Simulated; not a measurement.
# CHGeP (triplet): one geometry, many settings, part 2 of 2

Gaussian basis; the settings change from run to run.

**8. BCCD(T) on ROHF/cc-pVDZ**

in.yaml

```yaml
crystal:
  periodic: [false, false, false]
  atoms:
    - {symbol: C, position_ang: [0.000000, -0.284291, 2.059111]}
    - {symbol: Ge, position_ang: [0.000000, 0.088210, 0.351243]}
    - {symbol: P, position_ang: [0.000000, -0.096781, -1.723012]}
    - {symbol: H, position_ang: [0.000000, 0.004635, 3.097890]}
basis:
  gaussian: {orbitals: cc-pVDZ, point_charges: [{charge: -0.50, position_ang: [3.409, -0.803, -0.459]}]}
magnetization: {spin_polarized: false, initial_magnetization: 2}
correlation: {method: bccd_t, electrons: outside_noble_gas, diis_vectors: 1}
output: {forces: true}
```

On the command line:

```
$ dft run in.yaml --threads 1 --pin off --events-out ev --progress --plain --max-ram 2393MiB
```

The program printed:

```text
Functional definition: HF
  name "HF"
  cite "Fock, Z. Phys. 61, 126 (1930) doi:10.1007/BF01340294"
  parent pbe
  exchange = exact_x
  correlation = 0
698 factors; integrals over basis functions are off by at most 6.5e-4 eV
mean field evaluation 1: about -66783.4309 eV, gradient 2.3e1 eV
mean field evaluation 2: about -66783.4389 eV, gradient 2.3e1 eV
mean field evaluation 4: about -66785.2900 eV, gradient 8.8e0 eV
mean field evaluation 8: about -66785.7343 eV, gradient 6.9e-1 eV
mean field evaluation 16: about -66786.4437 eV, gradient 1.2e-1 eV
mean field evaluation 32: about -66785.7038 eV, gradient 3.1e-1 eV
mean field evaluation 64: about -66785.9047 eV, gradient 1.3e0 eV
mean field evaluation 96: about -66786.4256 eV, gradient 7.2e-1 eV
mean field evaluation 128: about -66786.4310 eV, gradient 7.4e-2 eV
mean field evaluation 160: about -66786.3607 eV, gradient 1.8e0 eV
mean field evaluation 192: about -66785.4637 eV, gradient 1.5e0 eV
mean field evaluation 224: about -66785.8578 eV, gradient 1.1e-2 eV
mean field evaluation 256: about -66785.8157 eV, gradient 3.1e0 eV
mean field evaluation 288: about -66782.2288 eV, gradient 2.2e0 eV
mean field evaluation 320: about -66786.3266 eV, gradient 1.2e0 eV
mean field evaluation 352: about -66786.4406 eV, gradient 1.0e-1 eV
mean field evaluation 384: about -66781.9070 eV, gradient 6.2e0 eV
mean field evaluation 416: about -66785.8947 eV, gradient 3.0e0 eV
mean field evaluation 448: about -66785.4980 eV, gradient 8.4e-3 eV
mean field evaluation 480: about -66783.0900 eV, gradient 1.2e1 eV
mean field evaluation 512: about -66782.4897 eV, gradient 6.6e-3 eV
mean field evaluation 544: about -66782.0546 eV, gradient 5.0e0 eV
mean field evaluation 576: about -66785.9404 eV, gradient 1.6e-2 eV
mean field evaluation 608: about -66785.4980 eV, gradient 3.2e-4 eV
mean field evaluation 640: about -66785.8544 eV, gradient 2.9e-2 eV
mean field evaluation 672: about -66783.1865 eV, gradient 5.5e-2 eV
mean field -66786.44456926 eV, -2454.3565684424 hartree, gradient 2.9e-6 eV, S^2 2.000000; 23 other end points of the search recorded, 0 dependent functions left out
mean field evaluation 704: about -66785.7277 eV, gradient 1.3e1 eV
mean field evaluation 736: about -66787.3389 eV, gradient 3.0e0 eV
mean field evaluation 768: about -66787.8219 eV, gradient 1.1e-1 eV
determinant -66786.44456926 eV, -2454.3565684424 hartree, with singles and doubles -66795.80829880 eV, -2454.7006791558 hartree
determinant -66786.37675250 eV, -2454.3540762223 hartree, with singles and doubles -66795.86414205 eV, -2454.7027313575 hartree
determinant -66786.17001768 eV, -2454.3464788579 hartree, with singles and doubles -66795.84342072 eV, -2454.7019698628 hartree
determinant -66786.13298381 eV, -2454.3451178883 hartree, with singles and doubles -66795.83038878 eV, -2454.7014909476 hartree
determinant -66785.94059259 eV, -2454.3380476413 hartree, with singles and doubles -66794.57660909 eV, -2454.6554153939 hartree
determinant -66785.87502202 eV, -2454.3356379671 hartree, with singles and doubles -66795.83177385 eV, -2454.7015418482 hartree
determinant -66785.86018777 eV, -2454.3350928186 hartree, with singles and doubles -66795.81549221 eV, -2454.7009435088 hartree
determinant -66785.85394616 eV, -2454.3348634435 hartree, with singles and doubles -66795.83193626 eV, -2454.7015478164 hartree
determinant -66785.70174735 eV, -2454.3292702407 hartree, with singles and doubles -66795.84909588 eV, -2454.7021784208 hartree
determinant -66785.49795067 eV, -2454.3217808508 hartree, with singles and doubles -66794.13337160 eV, -2454.6391267166 hartree
determinant -66783.19731180 eV, -2454.2372339318 hartree, with singles and doubles -66792.08995682 eV, -2454.5640326084 hartree
determinant -66786.44456926 eV, -2454.3565684424 hartree, with singles and doubles -66795.86417365 eV, -2454.7027325189 hartree
determinant -66786.37675250 eV, -2454.3540762223 hartree, with singles and doubles -66795.89020341 eV, -2454.7036890948 hartree
determinant -66786.17001768 eV, -2454.3464788579 hartree, with singles and doubles -66795.87486016 eV, -2454.7031252409 hartree
determinant -66786.13298381 eV, -2454.3451178883 hartree, with singles and doubles -66795.86957558 eV, -2454.7029310361 hartree
determinant -66785.87502202 eV, -2454.3356379671 hartree, with singles and doubles -66795.84537557 eV, -2454.7020417020 hartree
determinant -66785.86018777 eV, -2454.3350928186 hartree, with singles and doubles -66795.84048717 eV, -2454.7018620567 hartree
determinant -66785.85394616 eV, -2454.3348634435 hartree, with singles and doubles -66795.84686660 eV, -2454.7020964963 hartree
determinant -66785.70174735 eV, -2454.3292702407 hartree, with singles and doubles -66795.85451680 eV, -2454.7023776359 hartree
unrestricted determinant -66787.82275950 eV, -2454.4072159993 hartree, S^2 2.8473
20 core orbitals not correlated: weight in the atoms' cores, before any rotation towards them, 0.997 or more for the frozen orbitals, at most 0.002 for the correlated occupied ones
reference -66785.70174735 eV, -2454.3292702407 hartree; 8, 6 occupied and 36, 38 virtual orbitals, 698 factors
second order -9.54333659 eV of doubles, -0.47347411 eV of singles
cycle   1  -10.21138757 eV  change   -5.9e-2 eV  update   2.0e-2
cycle   2  -10.21221338 eV  change   -8.3e-4 eV  update   1.2e-2
cycle   3  -10.20861155 eV  change    3.6e-3 eV  update   8.2e-3
cycle   4  -10.21276544 eV  change   -4.2e-3 eV  update   5.0e-3
cycle   5  -10.20968673 eV  change    3.1e-3 eV  update   3.1e-3
cycle   6  -10.21077052 eV  change   -1.1e-3 eV  update   3.0e-3
cycle   7  -10.21034119 eV  change    4.3e-4 eV  update   2.3e-3
cycle   8  -10.21100217 eV  change   -6.6e-4 eV  update   2.1e-3
cycle   9  -10.20984900 eV  change    1.2e-3 eV  update   1.4e-3
cycle  10  -10.21016389 eV  change   -3.1e-4 eV  update   1.4e-3
cycle  11  -10.20989562 eV  change    2.7e-4 eV  update   1.1e-3
cycle  12  -10.21016734 eV  change   -2.7e-4 eV  update   9.6e-4
cycle  13  -10.20962467 eV  change    5.4e-4 eV  update   5.9e-4
cycle  14  -10.20975371 eV  change   -1.3e-4 eV  update   6.0e-4
cycle  15  -10.20966170 eV  change    9.2e-5 eV  update   4.4e-4
cycle  16  -10.20978247 eV  change   -1.2e-4 eV  update   3.7e-4
cycle  17  -10.20958292 eV  change    2.0e-4 eV  update   2.0e-4
cycle  18  -10.20962125 eV  change   -3.8e-5 eV  update   1.8e-4
cycle  19  -10.20960388 eV  change    1.7e-5 eV  update   1.2e-4
cycle  20  -10.20963383 eV  change   -3.0e-5 eV  update   8.0e-5
cycle  21  -10.20960651 eV  change    2.7e-5 eV  update   3.6e-5
cycle  22  -10.20961274 eV  change   -6.2e-6 eV  update   2.2e-5
cycle  23  -10.20961413 eV  change   -1.4e-6 eV  update   1.2e-5
cycle  24  -10.20961981 eV  change   -5.7e-6 eV  update   7.9e-6
cycle  25  -10.20961801 eV  change    1.8e-6 eV  update   4.8e-6
cycle  26  -10.20962009 eV  change   -2.1e-6 eV  update   3.8e-6
cycle  27  -10.20961951 eV  change    5.8e-7 eV  update   3.3e-6
cycle  28  -10.20962130 eV  change   -1.8e-6 eV  update   2.6e-6
cycle  29  -10.20962073 eV  change    5.7e-7 eV  update   2.3e-6
cycle  30  -10.20962160 eV  change   -8.7e-7 eV  update   1.9e-6
cycle  31  -10.20962134 eV  change    2.6e-7 eV  update   1.7e-6
cycle  32  -10.20962193 eV  change   -5.9e-7 eV  update   1.4e-6
perturbative correction -0.54327967 eV, -0.0199651597 hartree
WARN: these amplitudes may be one of several solutions (largest doubles amplitude 0.09, level shift 1.31 eV)
the calculation of the forces begins
Total energy: -66796.45464896 eV, -2454.7244320861 hartree
Atom 0 at     0.000000    -0.284291     2.059111 Å, force    -0.051228    -0.320006     0.177491 eV/Å
Atom 1 at     0.000000     0.088210     0.351243 Å, force     0.140237     0.266483     0.593227 eV/Å
Atom 2 at     0.000000    -0.096781    -1.723012 Å, force    -0.037965    -0.124431    -1.331979 eV/Å
Atom 3 at     0.000000     0.004635     3.097890 Å, force     0.001009     0.156714     0.550641 eV/Å
Dipole moment:     0.160438     0.055020     0.095128 e Å
```

It took 68 s on 1 thread of Arm Neoverse V2, shared host; peak memory 0.3 GiB.

From the report: correlation -10.7529 eV; largest double amplitude 0.09. The report flags that the cluster equations may have other roots.

**9. MP2 on UHF/6-31G***

in.yaml

```yaml
crystal:
  periodic: [false, false, false]
  atoms:
    - {symbol: C, position_ang: [0.000000, -0.284291, 2.059111]}
    - {symbol: Ge, position_ang: [0.000000, 0.088210, 0.351243]}
    - {symbol: P, position_ang: [0.000000, -0.096781, -1.723012]}
    - {symbol: H, position_ang: [0.000000, 0.004635, 3.097890]}
basis:
  gaussian: {orbitals: "6-31G*"}
magnetization: {spin_polarized: true, initial_magnetization: 2}
correlation: {method: mp2, electrons: outside_noble_gas}
output: {forces: true}
```

The command is unchanged.

The program printed:

```text
Functional definition: HF
  name "HF"
  cite "Fock, Z. Phys. 61, 126 (1930) doi:10.1007/BF01340294"
  parent pbe
  exchange = exact_x
  correlation = 0
649 factors; integrals over basis functions are off by at most 6.4e-4 eV
mean field evaluation 1: about -66777.3086 eV, gradient 1.2e1 eV
mean field evaluation 2: about -66777.3284 eV, gradient 1.2e1 eV
mean field evaluation 4: about -66779.3938 eV, gradient 4.2e0 eV
mean field evaluation 8: about -66780.1984 eV, gradient 6.7e-1 eV
mean field evaluation 16: about -66780.2135 eV, gradient 2.1e-6 eV
mean field evaluation 32: about -66780.2135 eV, gradient 6.6e-6 eV
mean field evaluation 64: about -66778.3293 eV, gradient 4.8e-5 eV
mean field evaluation 96: about -66779.8631 eV, gradient 2.6e0 eV
mean field -66780.21349328 eV, -2454.1275806235 hartree, gradient 2.2e-6 eV, S^2 2.851560; 6 other end points of the search recorded, 0 dependent functions left out
20 core orbitals not correlated: weight in the atoms' cores, before any rotation towards them, 0.996 or more for the frozen orbitals, at most 0.002 for the correlated occupied ones
reference -66780.21349328 eV, -2454.1275806235 hartree; 8, 6 occupied and 43, 45 virtual orbitals, 649 factors
second order -6.30614849 eV of doubles, -0.00000000 eV of singles
the calculation of the forces begins
Total energy: -66786.51964177 eV, -2454.3593273061 hartree
Atom 0 at     0.000000    -0.284291     2.059111 Å, force    -0.000000    -0.112657     0.540074 eV/Å
Atom 1 at     0.000000     0.088210     0.351243 Å, force     0.000000     0.132205    -0.322059 eV/Å
Atom 2 at     0.000000    -0.096781    -1.723012 Å, force     0.000000    -0.017841    -0.225504 eV/Å
Atom 3 at     0.000000     0.004635     3.097890 Å, force    -0.000000    -0.001707     0.007489 eV/Å
Dipole moment:    -0.000000     0.063378     0.329550 e Å
```

Wall time 7 s (1 thread of Arm Neoverse V2, shared host).

From the report: ⟨S²⟩ of the determinant 2.852 (pure triplet: 2.00). The determinant is far from a pure spin state, so its energy mixes those of several spin states (harmless only where they are near-degenerate, as at dissociation).

**10. BCCD(T) on UHF/def2-SVP**

in.yaml: that of step 9 with these lines changed.

```diff
@@ -8,5 +8,5 @@
 basis:
-  gaussian: {orbitals: "6-31G*"}
+  gaussian: {orbitals: def2-SVP, point_charges: [{charge: 0.50, position_ang: [3.746, 0.830, 0.170]}]}
 magnetization: {spin_polarized: true, initial_magnetization: 2}
-correlation: {method: mp2, electrons: outside_noble_gas}
-output: {forces: true}
+correlation: {method: bccd_t, electrons: outside_noble_gas}
+scf: {omitted_lower_state_checks: [cluster_reference]}
```

Same command.

The program printed:

```text
Functional definition: HF
  name "HF"
  cite "Fock, Z. Phys. 61, 126 (1930) doi:10.1007/BF01340294"
  parent pbe
  exchange = exact_x
  correlation = 0
these checks for a lower state are left out or cut short: cluster_reference
670 factors; integrals over basis functions are off by at most 9.2e-4 eV
mean field evaluation 1: about -66773.7037 eV, gradient 1.7e1 eV
mean field evaluation 2: about -66773.7220 eV, gradient 1.7e1 eV
mean field evaluation 4: about -66776.6315 eV, gradient 4.3e0 eV
mean field evaluation 8: about -66777.6568 eV, gradient 2.8e-1 eV
mean field evaluation 16: about -66772.3703 eV, gradient 1.7e1 eV
mean field evaluation 32: about -66775.5661 eV, gradient 4.4e0 eV
mean field evaluation 64: about -66777.0470 eV, gradient 3.7e0 eV
mean field -66777.66162429 eV, -2454.0338011679 hartree, gradient 3.1e-6 eV, S^2 2.848511; 5 other end points of the search recorded, 0 dependent functions left out
20 core orbitals not correlated: weight in the atoms' cores, before any rotation towards them, 0.997 or more for the frozen orbitals, at most 0.002 for the correlated occupied ones
reference -66777.66162429 eV, -2454.0338011679 hartree; 8, 6 occupied and 41, 43 virtual orbitals, 670 factors
second order -6.55777916 eV of doubles, -0.00000000 eV of singles
cycle   1  -7.36889408 eV  change   -8.1e-1 eV  update   1.2e-1
cycle   2  -7.85550871 eV  change   -4.9e-1 eV  update   6.6e-2
cycle   3  -8.04558121 eV  change   -1.9e-1 eV  update   5.1e-2
cycle   4  -8.03853997 eV  change    7.0e-3 eV  update   3.0e-2
cycle   5  -8.00766596 eV  change    3.1e-2 eV  update   1.5e-2
cycle   6  -8.00621236 eV  change    1.5e-3 eV  update   6.8e-3
cycle   7  -8.00123227 eV  change    5.0e-3 eV  update   3.5e-3
cycle   8  -8.00310730 eV  change   -1.9e-3 eV  update   2.3e-3
cycle   9  -8.00548278 eV  change   -2.4e-3 eV  update   1.6e-3
cycle  10  -8.00352481 eV  change    2.0e-3 eV  update   9.8e-4
cycle  11  -8.00484062 eV  change   -1.3e-3 eV  update   6.1e-4
cycle  12  -8.00420352 eV  change    6.4e-4 eV  update   3.8e-4
cycle  13  -8.00417588 eV  change    2.8e-5 eV  update   1.8e-4
cycle  14  -8.00412609 eV  change    5.0e-5 eV  update   9.0e-5
cycle  15  -8.00406035 eV  change    6.6e-5 eV  update   5.4e-5
cycle  16  -8.00406066 eV  change   -3.1e-7 eV  update   3.8e-5
cycle  17  -8.00406491 eV  change   -4.3e-6 eV  update   2.6e-5
cycle  18  -8.00409005 eV  change   -2.5e-5 eV  update   1.7e-5
cycle  19  -8.00409062 eV  change   -5.7e-7 eV  update   8.6e-6
cycle  20  -8.00408512 eV  change    5.5e-6 eV  update   4.7e-6
perturbative correction -0.54202170 eV, -0.0199189302 hartree
Total energy: -66786.20773111 eV, -2454.3478648009 hartree
Checks for a lower state left out: cluster_reference
```

Wall time 7.5 s (1 thread of Arm Neoverse V2, shared host).

From the report: ⟨S²⟩ of the determinant 2.849 (pure triplet: 2.00); correlation -8.5461 eV; largest double amplitude 0.07. The determinant is far from a pure spin state, so its energy mixes those of several spin states (harmless only where they are near-degenerate, as at dissociation).

**11. The runs in one table**

 † marks a result that the program doubts.

```
                                            level         correlated  functions  energy (eV)    time
              CASSCF(8,5)/STO-3G (relativity set)                            33  -66501.4426  0.57 s
                                CASSCF(4,9)/6-31G                            53  -66777.8896     7 s
                BCCD/6-31G (on r2SCAN orbitals) †            valence         53  -66786.5313    24 s
                        NEVPT4(SD)(10,7)/STO-3G †                all         33  -66032.6877   8.5 s
           BCCD on UHF/cc-pVDZ (relativity set) †  outside noble gas         64  -67281.8891     7 s
                           MRCISD+Q(2,3)/STO-3G †  outside noble gas         33  -66032.9051     9 s
BCCD(T) on ROHF/cc-pVDZ (beside a point charge) †  outside noble gas         64  -66796.4546    68 s
                                MP2 on UHF/6-31G*  outside noble gas         71  -66786.5196     7 s
  BCCD(T) on UHF/def2-SVP (beside a point charge)  outside noble gas         69  -66786.2077   7.5 s
```

**12. What came out**

The summary covers parts 1 to 2.

| quantity | value |
| --- | --- |
| runs | 9 |
| quickest | CASSCF(8,5)/STO-3G (relativity set), 0.57 s |
| slowest | BCCD(T) on ROHF/cc-pVDZ (beside a point charge) †, 68 s |

What this shows: Total energies in different bases, with other cores or another treatment of relativity can't be set against each other. BCCD(T) on ROHF/cc-pVDZ (beside a point charge) † took 118 times as long as CASSCF(8,5)/STO-3G (relativity set); the jobs differ in more than the method.
